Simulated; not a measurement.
CrAuS2:

```xyz
4
Lattice="1.7706 1.0223 7.1080 -1.7706 1.0223 7.1080 0.0000 -2.0445 7.1080" Properties=species:S:1:pos:R:3 pbc="T T T"
Au    0.0000    0.0000    0.0000
Cr    0.0000    0.0000   10.6620
S     0.0000    0.0000    2.2962
S     0.0000    0.0000   19.0279
```

The cell comes from a database or a generator and needn't be the stable form of this composition.

```yaml
Program: an electronic-structure code
Task: relaxation of cell and atoms
Functional: PBEsol
Dispersion: D4
Potentials_or_basis: built-in PAW
Cutoff: "420 eV (not typed: the program's choice for these potentials)"
k_mesh: 9 × 9 × 9
Occupations: fermi-dirac, width 0.05 eV
Spin: collinear spin, ferromagnetic start
Starting_moments: "[0.0, 3.0, 0.0, 0.0] μB"
```

At the start: volume 19.30 Å³/atom.

Task: How do energy, volume and symmetry change on relaxing?

Result: It ends after 6 steps and the volume is 17.86 Å³/atom (-7.4 %); space group R-3m (No. 166, to 0.05 Å); moment 2.99 μB per cell.

Step by step:
```csv
step,energy change (eV),largest force (eV/Å),volume (Å³)
1,0.0000,0.2543,77.20
2,-0.0988,0.2586,72.67
3,-0.1065,0.0299,71.36
4,-0.1070,0.0128,71.44
5,-0.1070,0.0009,71.46
6,-0.1060,0.0007,71.46
```

Final structure:
```cif
data_structure
_symmetry_space_group_name_H-M 'P 1'
_symmetry_Int_Tables_number 1
_cell_length_a 7.3463
_cell_length_b 7.3463
_cell_length_c 7.3463
_cell_angle_alpha 26.877
_cell_angle_beta 26.877
_cell_angle_gamma 26.877
_cell_volume 71.46
loop_
_atom_site_label
_atom_site_type_symbol
_atom_site_fract_x
_atom_site_fract_y
_atom_site_fract_z
_atom_site_occupancy
Au1 Au 0.00000 0.00000 0.00000 1
Cr1 Cr 0.50000 0.50000 0.50000 1
S1 S 0.10741 0.10741 0.10741 1
S2 S 0.89259 0.89259 0.89259 1
```

Caveat: the plane-wave basis is chosen anew once the cell has moved, so the energies of steps on either side of that aren't comparable; a cell with one magnetic atom can't hold antiferromagnetic order, which such compounds often take; the PAW data sets come from PBE, with cores solved anew for the run's functional, which leaves a small shift of forces and pressure.

Time and hardware: the PBEsol+D4 cell relaxation behind this (4 atoms in its input) needed 45 s (wall time) on 2 threads of Intel Xeon Platinum 8488C (Sapphire Rapids), with a peak memory of 0.65 GiB. Command: `dft run input.yaml --threads 2 --pin off --max-ram 5632MiB --backend cpu --events-out ev --progress --plain --runs-dir out`. The host was shared with other jobs. The program was a development build.
